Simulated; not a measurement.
What does this script print? It uses an electronic-structure code, Python API.

Script `run_vacuum.py`:
```python
"""Surface of ZrBeB against the width of the vacuum."""

import warnings

import dft as az
from ase import Atoms
from ase.build import surface
import numpy as np
import pandas as pd


def main() -> None:
    warnings.simplefilter("ignore", az.DeckWarning)

    atoms = Atoms(
        ["Zr", "Be", "B"],
        scaled_positions=[
            (0.0, 0.0, 0.0),
            (1 / 3, 2 / 3, 0.5),
            (2 / 3, 1 / 3, 0.5),
        ],
        cell=[
            (3.41327, 0.0, 0.0),
            (-1.70663, 2.95598, 0.0),
            (0.0, 0.0, 3.49602),
        ],
        pbc=True,
    )
    # the plane is named in the basis of this cell
    rows = []
    for value in [3.0, 4.0, 5.0, 6.5, 8.0]:
        slab = surface(atoms, (1, 0, 1), 3, vacuum=value)
        slab.pbc = True
        model = (
            az.Crystal.from_ase(slab).calculation()
            .functional("r2SCAN")
            .occupations("cold", width=0.05)
            .kpoints(5, 5, 1)
            .electric_field(axis=3, dipole_correction=True)
        )
        r = model.run().report
        face = r["work_function"]
        rows.append((value, len(slab), r["free_energy_ev"], face["dipole_moment_e_ang"], face.get("phi_plus_ev"), face.get("phi_minus_ev")))

    print(pd.DataFrame(rows, columns=["vacuum each side (A)", "atoms", "F (eV)", "dipole (e A)", "phi upper (eV)", "phi lower (eV)"]).round(4).to_string(index=False))


if __name__ == "__main__":
    main()
```

```console
$ python run_vacuum.py
RunWarning: efield: at this solve's end the planar-averaged density reaches 2.70e-2 e/Å³ inside the ramp window [0.8693, 0.1307] (bound 1e-5 e/Å³); the window's nearer edge stands 1.38 Å from this [...]
 vacuum each side (A)  atoms      F (eV)  dipole (e A)  phi upper (eV)  phi lower (eV)
                  3.0      9 -13332.7992       -0.1380          4.1077          2.4353
                  4.0      9 -13332.7814       -0.1122          4.2266          2.9030
                  5.0      9 -13332.7807       -0.1068          4.2396          2.9949
                  6.5      9 -13332.7807       -0.1057          4.2389          3.0148
                  8.0      9 -13332.7807       -0.1056          4.2390          3.0159
```
(Warnings from the package without file and line, shortened, repeats left out.)

Caveats:
- Absolute energies stand on the zero of these potentials, so only differences at equal settings mean something. A total without «per atom» is that of the whole cell that was run.
- The mesh is modest for a metal, so energies can be off by several to tens of meV an atom and pressures by half a GPa or more; differences at equal mesh fare better.
- The structure comes from a database of computed cells and needn't be a stable or known phase.
- The slabs are thin, unrelaxed cuts of the structure as given, on a modest mesh, so the surface energy isn't converged; Miller indices refer to the cell as typed, and unlike faces give only a mean.
- The script silences the warnings on its input, which a real study should read.
- Finished in 3.2 min on 1 thread of Arm Neoverse V2, on a shared host, peak memory 1.1 GiB.
